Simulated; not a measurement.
# BiClO: the cell at several levels of theory, part 2 of 3

Plane waves.

## 3. Relaxation with r2SCAN+rVV10

The cell of step 2 is the starting point.

input.yaml

```yaml
crystal:
  lattice:
    - [3.9056743944, 0.0, 0.0]
    - [0.0, 3.9056743944, 0.0]
    - [0.0, 0.0, 7.3511065737]
  atoms:
    - { symbol: Bi, position: [0.5, 0.0, 0.3271798554] }
    - { symbol: Bi, position: [0.0, 0.5, 0.6728201446] }
    - { symbol: Cl, position: [0.0, 0.5, 0.146250914] }
    - { symbol: Cl, position: [0.5, 0.0, 0.853749086] }
    - { symbol: O, position: [0.0, 0.0, 0.5] }
    - { symbol: O, position: [0.5, 0.5, 0.5] }
kpoints:
  mp_grid: { grid: [6, 6, 4] }
hamiltonian:
  xc: r2scan
  dispersion: rvv10
scf:
  occupations: { method: fermi_dirac, width: 0.02 }
relax:
  f_tol: 0.005
  cell: {}
```

Output:

```text
Engine: dft, x86_64-unknown-linux-gnu
Pseudopotentials: kind: paw
Pseudopotential: Bi, paw, valence charge 15, recommended cutoff 500 eV (meta_gga), Bi.paw
Pseudopotential: Cl, paw, valence charge 7, recommended cutoff 500 eV (meta_gga), Cl.paw
Pseudopotential: O, paw, valence charge 6, recommended cutoff 500 eV (meta_gga), O.paw
Functional definition: r2SCAN+rVV10
  parameter k0 = 0.174
  parameter k1 = 0.065
  parameter a1 = 4.9479
  exchange = r2scan_x(k0 = k0, k1 = k1, a1 = a1)
  correlation = r2scan_c + rvv10(11.95, 0.0093)
Crystal: 6 atoms, lattice volume = 112.136 Å³
Basis set: ecut = 500 eV, 2827 PW (Γ), exchange–correlation on 128×128×240 points (64 copies of the dense FFT grid, shifted against one another)
Bands: 34, of which v1, the nominal top of the filled ones, is band 28 counted from 1 (27 counted from 0)
Symmetry: 16 space group operations
Space group: P4/nmm (ITA 129), of the structure as read, at distance tolerance 4.8e-5 Å
k-points: 30 of 144
Non-local potential: Bi, projectors of the file, l = 0: 2, l = 1: 2, l = 2: 2, l = 3: 2
Non-local potential: Cl, projectors of the file, l = 0: 2, l = 1: 2, l = 2: 2
Non-local potential: O, projectors of the file, l = 0: 2, l = 1: 2, l = 2: 1
PAW form: soft (Blöchl's): semilocal exchange-correlation on the pseudo side does not see the compensation charge
rVV10 density: all electrons in the spheres
PAW frozen core: Bi, regenerated for the run's functional (the file was generated under x = pbe(κ = 0.804, μ = 0.2195149727645171), c = pbe(β = 0.06672455060314922))
PAW frozen core: Cl, regenerated for the run's functional (the file was generated under x = pbe(κ = 0.804, μ = 0.2195149727645171), c = pbe(β = 0.06672455060314922))
PAW frozen core: O, regenerated for the run's functional (the file was generated under x = pbe(κ = 0.804, μ = 0.2195149727645171), c = pbe(β = 0.06672455060314922))
PAW one-centre angular grid: Bi, 590 points (default); XC on 160 Gauss nodes
PAW one-centre angular grid: Cl, 302 points (default); XC on 160 Gauss nodes
PAW one-centre angular grid: O, 302 points (default); XC on 160 Gauss nodes
Initial density: superposition of atomic densities (neutral atoms: chi_scale 0, normalization atom), corrected by the library's trained network
Initial wavefunctions: pseudopotential atomic-orbital guess
Functional: x = r2scan, c = r2scan + rvv10(b = 11.95, C = 0.0093); τ floored in thin density (d = 2e-4 eV/Å³)
SCF iter   1: F=—  HF=-28121.248983 eV  |F-HF|=—  |Δ(HF+E_count)|=         —  Δρ=6.57e-3  dr2=4.49e-2  dr2_τ=1.13e-1  ethr=1.77e-3  ⟨swp⟩=7.9  Hψ=4520  notcnv=0
preconditioner: auto → Resta (q_TF=auto, 2.430 Å⁻¹)  ε∞=3.2  [insulator: Δε(μ)=3.053 eV  Ē_g=17.517 eV  σ=0.020 eV  W_gap=1.00  n_scr=28 (ndim 8)  ℏωp=26.2 eV  f_vac=0.007  D(μ)=0.00/eV (n_scr^D=0)  ε∞_Penn≈3.2]
SCF iter   2: F=—  HF=-28121.324522 eV  |F-HF|=—  |Δ(HF+E_count)|=   7.55e-2  Δρ=3.85e-3  dr2=9.64e-3  dr2_τ=1.21e-3  ethr=8.01e-5  ⟨swp⟩=2.1  Hψ=1923  notcnv=0  defer=60
SCF iter   3: F=—  HF=-28121.324897 eV  |F-HF|=—  |Δ(HF+E_count)|=   3.75e-4  Δρ=1.27e-3  dr2=1.88e-3  dr2_τ=1.92e-4  ethr=1.72e-5  ⟨swp⟩=2.7  Hψ=1711  notcnv=0
automatic band count: iteration 3 solves 32 bands in place of 34: the levels show a gap, and the empty bands left out lie too high to hold charge; the band table lists the bands solved (type scf.n_extra_bands for more)
SCF iter   4: F=—  HF=-28121.324826 eV  |F-HF|=—  |Δ(HF+E_count)|=   7.13e-5  Δρ=4.13e-4  dr2=2.13e-4  dr2_τ=1.69e-5  ethr=3.35e-6  ⟨swp⟩=2.0  Hψ=1583  notcnv=0
SCF iter   5: F=—  HF=-28121.324794 eV  |F-HF|=—  |Δ(HF+E_count)|=   3.22e-5  Δρ=9.20e-5  dr2=8.21e-6  dr2_τ=1.05e-6  ethr=3.80e-7  ⟨swp⟩=2.0  Hψ=1362  notcnv=0
SCF iter   6: F=—  HF=-28121.324719 eV  |F-HF|=—  |Δ(HF+E_count)|=   7.47e-5  Δρ=2.44e-5  dr2=7.29e-7  dr2_τ=5.26e-8  ethr=1.47e-8  ⟨swp⟩=2.0  Hψ=1500  notcnv=0
SCF iter   7: F=-28121.324719 eV  HF=-28121.324719 eV  |F-HF|=8.76e-9  |Δ(HF+E_count)|=   2.05e-7  Δρ=4.88e-6  dr2=2.78e-8  dr2_τ=2.31e-9  ethr=1.79e-10  ⟨swp⟩=5.0  Hψ=4014  notcnv=0
SCF 1 converged in 7 iterations: F = -28121.324719 eV  dr2 = 2.78e-8
relax step   1: F+E_penalty+E_count = -28121.32471918 eV  Δ(F+E_penalty+E_count) = +0.000e0 eV  max|allowed force component| = 3.907e-1 eV/Å  Δτ_max = 0.0000 Å  P = -1.635 GPa  Ω = 112.136 Å³  (7 SCF iters, dr2 threshold 1.00e-7 eV, accepted)
Crystal: 6 atoms, lattice volume = 110.528 Å³
Basis set: ecut = 500 eV, 2787 PW (Γ), exchange–correlation on 128×128×240 points (64 copies of the dense FFT grid, shifted against one another)
rVV10 density: all electrons in the spheres
Initial density: handed on by an earlier stage of this run
Initial wavefunctions: those handed on with the density
iter 1 solved again at ethr=2.47e-5 eV; its pass at ethr=3.10e-3 eV (dr2=1.38e-2 eV) is discarded
SCF iter   1: F=—  HF=-28121.249741 eV  |F-HF|=—  |Δ(HF+E_count)|=         —  Δρ=4.38e-3  dr2=1.46e-2  dr2_τ=9.80e-2  ethr=2.47e-5  ⟨swp⟩=1.7  Hψ=5234  notcnv=0
automatic band count: iteration 1 solves 32 bands in place of 34: the levels show a gap, and the empty bands left out lie too high to hold charge; the band table lists the bands solved (type scf.n_extra_bands for more)
preconditioner: auto → Resta (q_TF=auto, 2.436 Å⁻¹)  ε∞=3.4  [insulator: Δε(μ)=2.970 eV  Ē_g=17.237 eV  σ=0.020 eV  W_gap=1.00  n_scr=28 (ndim 8)  ℏωp=26.4 eV  f_vac=0.009  D(μ)=0.00/eV (n_scr^D=0)  ε∞_Penn≈3.4]
SCF iter   2: F=—  HF=-28121.326966 eV  |F-HF|=—  |Δ(HF+E_count)|=   7.72e-2  Δρ=1.77e-3  dr2=4.60e-3  dr2_τ=1.75e-4  ethr=2.47e-5  ⟨swp⟩=3.2  Hψ=2115  notcnv=0  defer=1
SCF iter   3: F=—  HF=-28121.326708 eV  |F-HF|=—  |Δ(HF+E_count)|=   2.57e-4  Δρ=1.11e-3  dr2=1.12e-3  dr2_τ=7.30e-5  ethr=8.21e-6  ⟨swp⟩=2.0  Hψ=1285  notcnv=0
SCF iter   4: F=—  HF=-28121.326961 eV  |F-HF|=—  |Δ(HF+E_count)|=   2.52e-4  Δρ=4.53e-4  dr2=1.68e-4  dr2_τ=2.49e-5  ethr=1.99e-6  ⟨swp⟩=2.1  Hψ=1611  notcnv=0
SCF iter   5: F=—  HF=-28121.326982 eV  |F-HF|=—  |Δ(HF+E_count)|=   2.11e-5  Δρ=1.42e-4  dr2=3.00e-5  dr2_τ=1.78e-6  ethr=2.99e-7  ⟨swp⟩=2.0  Hψ=1490  notcnv=0
SCF iter   6: F=—  HF=-28121.326983 eV  |F-HF|=—  |Δ(HF+E_count)|=   1.06e-6  Δρ=4.75e-5  dr2=3.09e-6  dr2_τ=7.95e-8  ethr=5.36e-8  ⟨swp⟩=2.8  Hψ=1784  notcnv=0
SCF iter   7: F=-28121.326983 eV  HF=-28121.326983 eV  |F-HF|=1.24e-10  |Δ(HF+E_count)|=   7.80e-8  Δρ=5.02e-6  dr2=2.50e-8  dr2_τ=3.37e-9  ethr=1.07e-9  ⟨swp⟩=5.0  Hψ=4002  notcnv=0
SCF 2 converged in 7 iterations: F = -28121.326983 eV  dr2 = 2.50e-8
relax step   2: F+E_penalty+E_count = -28121.32698291 eV  Δ(F+E_penalty+E_count) = -2.264e-3 eV  max|allowed force component| = 4.481e-1 eV/Å  Δτ_max = 0.0360 Å  P = +1.332 GPa  Ω = 110.528 Å³  energy of the carried Pulay correction = +4.834e-4 eV  (7 SCF iters, dr2 threshold 6.00e-7 eV, accepted)
Crystal: 6 atoms, lattice volume = 111.020 Å³
rVV10 density: all electrons in the spheres
iter 1 solved again at ethr=8.21e-6 eV; its pass at ethr=3.10e-3 eV (dr2=4.60e-3 eV) is discarded
SCF iter   1: F=—  HF=-28121.318482 eV  |F-HF|=—  |Δ(HF+E_count)|=         —  Δρ=2.46e-3  dr2=4.40e-3  dr2_τ=2.77e-2  ethr=8.21e-6  ⟨swp⟩=2.3  Hψ=5146  notcnv=0
automatic band count: iteration 1 solves 32 bands in place of 34: the levels show a gap, and the empty bands left out lie too high to hold charge; the band table lists the bands solved (type scf.n_extra_bands for more)
preconditioner: auto → Resta (q_TF=auto, 2.434 Å⁻¹)  ε∞=3.4  [insulator: Δε(μ)=3.064 eV  Ē_g=17.173 eV  σ=0.020 eV  W_gap=1.00  n_scr=28 (ndim 8)  ℏωp=26.4 eV  f_vac=0.008  D(μ)=0.00/eV (n_scr^D=0)  ε∞_Penn≈3.4]
SCF iter   2: F=—  HF=-28121.338027 eV  |F-HF|=—  |Δ(HF+E_count)|=   1.95e-2  Δρ=1.00e-3  dr2=1.28e-3  dr2_τ=4.41e-5  ethr=7.86e-6  ⟨swp⟩=3.0  Hψ=2065  notcnv=0
SCF iter   3: F=—  HF=-28121.337956 eV  |F-HF|=—  |Δ(HF+E_count)|=   7.05e-5  Δρ=5.58e-4  dr2=2.88e-4  dr2_τ=1.97e-5  ethr=2.29e-6  ⟨swp⟩=2.6  Hψ=1460  notcnv=0
SCF iter   4: F=—  HF=-28121.338053 eV  |F-HF|=—  |Δ(HF+E_count)|=   9.62e-5  Δρ=1.08e-4  dr2=7.74e-6  dr2_τ=1.52e-6  ethr=5.14e-7  ⟨swp⟩=2.0  Hψ=1500  notcnv=0
SCF iter   5: F=—  HF=-28121.338056 eV  |F-HF|=—  |Δ(HF+E_count)|=   3.21e-6  Δρ=7.45e-5  dr2=7.19e-6  dr2_τ=6.11e-7  ethr=1.38e-8  ⟨swp⟩=2.2  Hψ=1810  notcnv=0
SCF iter   6: F=-28121.338055 eV  HF=-28121.338055 eV  |F-HF|=1.47e-7  |Δ(HF+E_count)|=   8.99e-7  Δρ=2.50e-5  dr2=4.76e-7  dr2_τ=4.85e-8  ethr=1.07e-9  ⟨swp⟩=4.0  Hψ=4385  notcnv=0
SCF 3 converged in 6 iterations: F = -28121.338055 eV  dr2 = 4.76e-7
relax step   3: F+E_penalty+E_count = -28121.33805474 eV  Δ(F+E_penalty+E_count) = -1.107e-2 eV  max|allowed force component| = 4.338e-2 eV/Å  Δτ_max = 0.0208 Å  P = +0.122 GPa  Ω = 111.020 Å³  energy of the carried Pulay correction = +3.347e-4 eV  (6 SCF iters, dr2 threshold 6.00e-7 eV, accepted)
[... 13 lines left out ...]
relax step   4: F+E_penalty+E_count = -28121.33824934 eV  Δ(F+E_penalty+E_count) = -1.946e-4 eV  max|allowed force component| = 1.933e-2 eV/Å  Δτ_max = 0.0043 Å  P = -0.061 GPa  Ω = 111.364 Å³  energy of the carried Pulay correction = +2.311e-4 eV  (6 SCF iters, dr2 threshold 1.18e-7 eV, accepted)
[... 11 lines left out ...]
relax step   5: F+E_penalty+E_count = -28121.33834491 eV  Δ(F+E_penalty+E_count) = -9.557e-5 eV  max|allowed force component| = 5.392e-3 eV/Å  Δτ_max = 0.0028 Å  P = -0.001 GPa  Ω = 111.335 Å³  energy of the carried Pulay correction = +2.398e-4 eV  (5 SCF iters, dr2 threshold 2.34e-8 eV, accepted)
[... 12 lines left out ...]
relax step   6: F+E_penalty+E_count = -28121.33835919 eV  Δ(F+E_penalty+E_count) = -1.428e-5 eV  max|allowed force component| = 4.848e-4 eV/Å  Δτ_max = 0.0021 Å  P = +0.010 GPa  Ω = 111.384 Å³  energy of the carried Pulay correction = +2.253e-4 eV  (6 SCF iters, dr2 threshold 1.82e-9 eV, accepted)
Basis set: ecut = 500 eV, 2803 PW (Γ), exchange–correlation on 128×128×256 points (64 copies of the dense FFT grid, shifted against one another)
rVV10 density: all electrons in the spheres
Initial wavefunctions: pseudopotential atomic-orbital guess (no wavefunctions were taken with the density)
iter 1 solved again at ethr=1.33e-7 eV; its pass at ethr=3.10e-3 eV (dr2=7.47e-5 eV) is discarded
SCF iter   1: F=—  HF=-28121.338112 eV  |F-HF|=—  |Δ(HF+E_count)|=         —  Δρ=3.07e-5  dr2=4.87e-8  dr2_τ=1.91e-7  ethr=1.33e-7  ⟨swp⟩=3.7  Hψ=7597  notcnv=0
preconditioner: auto → Resta (q_TF=auto, 2.433 Å⁻¹)  ε∞=3.2  [insulator: Δε(μ)=3.039 eV  Ē_g=17.642 eV  σ=0.020 eV  W_gap=1.00  n_scr=28 (ndim 8)  ℏωp=26.3 eV  f_vac=0.009  D(μ)=0.00/eV (n_scr^D=0)  ε∞_Penn≈3.2]
SCF iter   2: F=—  HF=-28121.338129 eV  |F-HF|=—  |Δ(HF+E_count)|=   1.69e-5  Δρ=1.56e-5  dr2=1.29e-8  dr2_τ=1.13e-7  ethr=8.69e-11  ⟨swp⟩=3.2  Hψ=2397  notcnv=0
SCF iter   3: F=—  HF=-28121.338130 eV  |F-HF|=—  |Δ(HF+E_count)|=   5.89e-7  Δρ=1.86e-6  dr2=3.30e-9  dr2_τ=6.90e-10  ethr=2.30e-11  ⟨swp⟩=2.0  Hψ=1688  notcnv=0
SCF iter   4: F=—  HF=-28121.338130 eV  |F-HF|=—  |Δ(HF+E_count)|=  5.20e-10  Δρ=3.90e-7  dr2=6.25e-11  dr2_τ=3.72e-11  ethr=5.89e-12  ⟨swp⟩=2.3  Hψ=1422  notcnv=0
SCF iter   5: F=-28121.338130 eV  HF=-28121.338130 eV  |F-HF|=2.18e-11  |Δ(HF+E_count)|=  8.37e-11  Δρ=1.98e-7  dr2=1.79e-11  dr2_τ=8.25e-12  ethr=1.00e-12  ⟨swp⟩=4.5  Hψ=3695  notcnv=0
SCF 7 converged in 5 iterations: F = -28121.338130 eV  dr2 = 1.79e-11
relax step   7: F+E_penalty+E_count = -28121.33812950 eV  Δ(F+E_penalty+E_count) = +2.297e-4 eV  max|allowed force component| = 4.631e-4 eV/Å  Δτ_max = 0.0000 Å  P = +0.011 GPa  Ω = 111.384 Å³  stress off target by 2.53e-2 GPa  SCF on the basis re-selected at this cell (its energy is not comparable with the rows above)  (5 SCF iters)
basis re-selected at this cell: Δ(F+E_penalty+E_count) = +2.297e-4 eV, ΔP = +0.001 GPa vs the last step (what re-selecting the basis moved, of the pressure what is left beyond the Pulay correction that the steps carried, after the strain that the cell walked since its last selection, with what the two solves' SCF thresholds leave and, on support functions, any second-order correction that the steps lacked; it is no measure of the basis error at this ecutwfc). The dense FFT grid was sized anew with the basis: this SCF ran on 32×32×64 points, the steps before it on 32×32×60, so part of this shift can come from that change (see relax.cell in the input reference). This SCF's stress stands 2.53e-2 GPa from its target on what of the cell is left free (relax.cell.stress_tol is 5.00e-2 GPa) and its largest allowed force component is 4.63e-4 eV/Å (relax.f_tol is 5.00e-3 eV/Å): within both
SCF converged after 5 iterations
Free energy (F): -28121.338130 eV
Harris-Foulkes:  -28121.338130 eV  (|F-HF|=2.18e-11)
Internal energy: -28121.338130 eV  (E = F + TS)
E sigma→0 (E₀):  -28121.338130 eV
Fermi energy:    9.068520 eV
--- Per-component energies (eV) ---
  E_band       = -239.301763
  E_kinetic    = 1274.745449
  E_local      = -4769.094349  (includes V_loc(G=0)·N_el)
  E_nonlocal   = 1283.254585
  E_hartree    = 1687.430423
  E_xc         = -631.767644
  E_vxc        = -795.276192  (∫ρ·V_xc dr)
  E_paw        = -23029.557446  (= ΣΔE_a)
  E_vpaw       = -655.901026  (= ΣTr[D̂ρ^β])
  E_aug_tail   = 0.001166  (compensation charges beyond the density's cutoff)
  E_vtau       = 48.107822  (kinetic-family band-sum trace: ∫τ·v_τ [+ j·A + Jᵃ·Aᵃ] dr)
  E_ewald      = -3937.764712
  E_core_change = 1.414399  (= ΣΔE_core)
  E_smearing   = -0.000000  (= −TS)
  E_closure    = 0.000000  (closes the sum)
  Σ components = -28121.338130   (vs F -28121.338130, Δ=0.00e0)
--- Forces (eV/Å), atoms counted from 1 ---
  atom   1  Bi     0.00000000     0.00000000     0.00039499
  atom   2  Bi     0.00000000     0.00000000    -0.00039499
  atom   3  Cl     0.00000000     0.00000000    -0.00046314
  atom   4  Cl     0.00000000     0.00000000     0.00046314
  atom   5  O      0.00000000     0.00000000     0.00000000
  atom   6  O      0.00000000     0.00000000     0.00000000
  max |Σ_I F_I| component: 5.42e-20 eV/Å
--- Stress (GPa, compression-positive) ---
        0.003958      -0.000000       0.000000
       -0.000000       0.003958       0.000000
        0.000000       0.000000       0.025261
  P = ⅓ Tr σ = 0.0111 GPa (0.111 kbar)
--- Band table (eV; the first three rows and the last of 30) ---
  k-point 0: bands = ["-15.1459", "-14.8942", "-14.8900", "-14.8900", "-14.8791", "-14.8459", "-14.8368", "-14.8176", "-14.8176", "-14.8097", "-11.9022", "-9.3508", "-6.8001", "-6.4645", "-1.8206", "0.7744", "2.9157", "2.9157", "5.5140", "5.7897", "5.9523", "5.9523", "6.0346", "6.0346", "6.4002", "6.4002", "6.5865", "6.7849", "11.0977", "11.7602", "13.4295", "13.4295", "15.3399", "15.3866"]
  k-point 1: bands = ["-15.1459", "-14.8942", "-14.8899", "-14.8899", "-14.8790", "-14.8460", "-14.8368", "-14.8177", "-14.8177", "-14.8097", "-11.9004", "-9.3509", "-6.9060", "-6.3554", "-1.7617", "0.6472", "2.9311", "2.9311", "5.3948", "5.6885", "5.6885", "5.7890", "6.1506", "6.1506", "6.5511", "6.5511", "6.8199", "7.0014", "10.8264", "11.4081", "13.4370", "13.4370", "15.3117", "15.3117"]
  k-point 2: bands = ["-15.1459", "-14.8942", "-14.8898", "-14.8898", "-14.8788", "-14.8461", "-14.8368", "-14.8179", "-14.8179", "-14.8097", "-11.8987", "-9.3509", "-6.9803", "-6.2779", "-1.6971", "0.5171", "2.9470", "2.9470", "5.2998", "5.5489", "5.5489", "5.7883", "6.1695", "6.1695", "6.6746", "6.6746", "7.1326", "7.1467", "10.5674", "11.0427", "13.4456", "13.4456", "15.2365", "15.2365"]
  k-point 29: bands = ["-15.1205", "-15.1205", "-14.8742", "-14.8742", "-14.8205", "-14.8205", "-14.8161", "-14.8161", "-14.8153", "-14.8153", "-10.1600", "-10.1600", "-6.1541", "-6.1541", "-2.3241", "-2.3241", "2.8673", "2.8673", "4.7289", "4.7289", "5.2001", "5.2001", "5.6858", "5.6858", "6.0915", "6.0915", "6.8077", "6.8077", "12.5521", "12.5521", "14.1546", "14.1546", "14.7098", "14.7098"]
--- Relaxed structure (6 steps of the walk, 6 accepted, 1 SCFs on fresh bases) ---
  F+E_penalty+E_count = -28121.33812950 eV   max|allowed force component| = 4.631e-4 eV/Å   (the final SCF, on the basis selected at the relaxed cell)
  cell:  # Å, volume = 111.3837 Å³
    - [3.8870890944512344, 0.0, 0.0]
    - [-3.899673669376013e-35, 3.8870890944512344, 0.0]
    - [0.0, 0.0, 7.371785359256137]
  atoms:
    - { symbol: Bi, position: [0.5, 1.5730745883750675e-36, 0.3299307759550934] }
    - { symbol: Bi, position: [-5.5860199668828934e-36, 0.5, 0.6700692240449064] }
    - { symbol: Cl, position: [-7.512233748566644e-36, 0.5, 0.14912726074775606] }
    - { symbol: Cl, position: [0.5, -8.154305009127904e-36, 0.850872739252244] }
    - { symbol: O, position: [1.5987574387975182e-35, 1.0915211429541287e-35, 0.5] }
    - { symbol: O, position: [0.5, 0.5, 0.5] }
```

Wall time 41 s (1 × GPU with 2 threads of an x86-64 CPU, shared host); peak host memory 1.2 GiB.

The steps:

```
step  energy change (meV/atom)  largest force (eV/Å)  pressure (GPa)  volume (Å³/atom)
   1                       0.0                0.3907           -1.63            18.689
   2                      -0.4                0.4481            1.33            18.421
   3                      -2.2                0.0434            0.12            18.503
   4                      -2.3                0.0193           -0.06            18.561
   5                      -2.3                0.0054            0.00            18.556
   6                      -2.3                0.0005            0.01            18.564
   7                      -2.2                0.0005            0.01            18.564
```

The table lists every geometry solved, with passes on a fresh basis, whose energies don't compare exactly with the rows above.

|  | before | after | change |
| --- | --- | --- | --- |
| a (Å) | 3.906 | 3.887 | -0.48 % |
| c (Å) | 7.351 | 7.372 | +0.28 % |
| volume (Å³/atom) | 18.689 | 18.564 | -0.67 % |
| shortest distance (Å) | 2.330 | 2.313 | -0.72 % |
| space group | P4/nmm | P4/nmm | same |

(Part 2 of 3 ends here.)
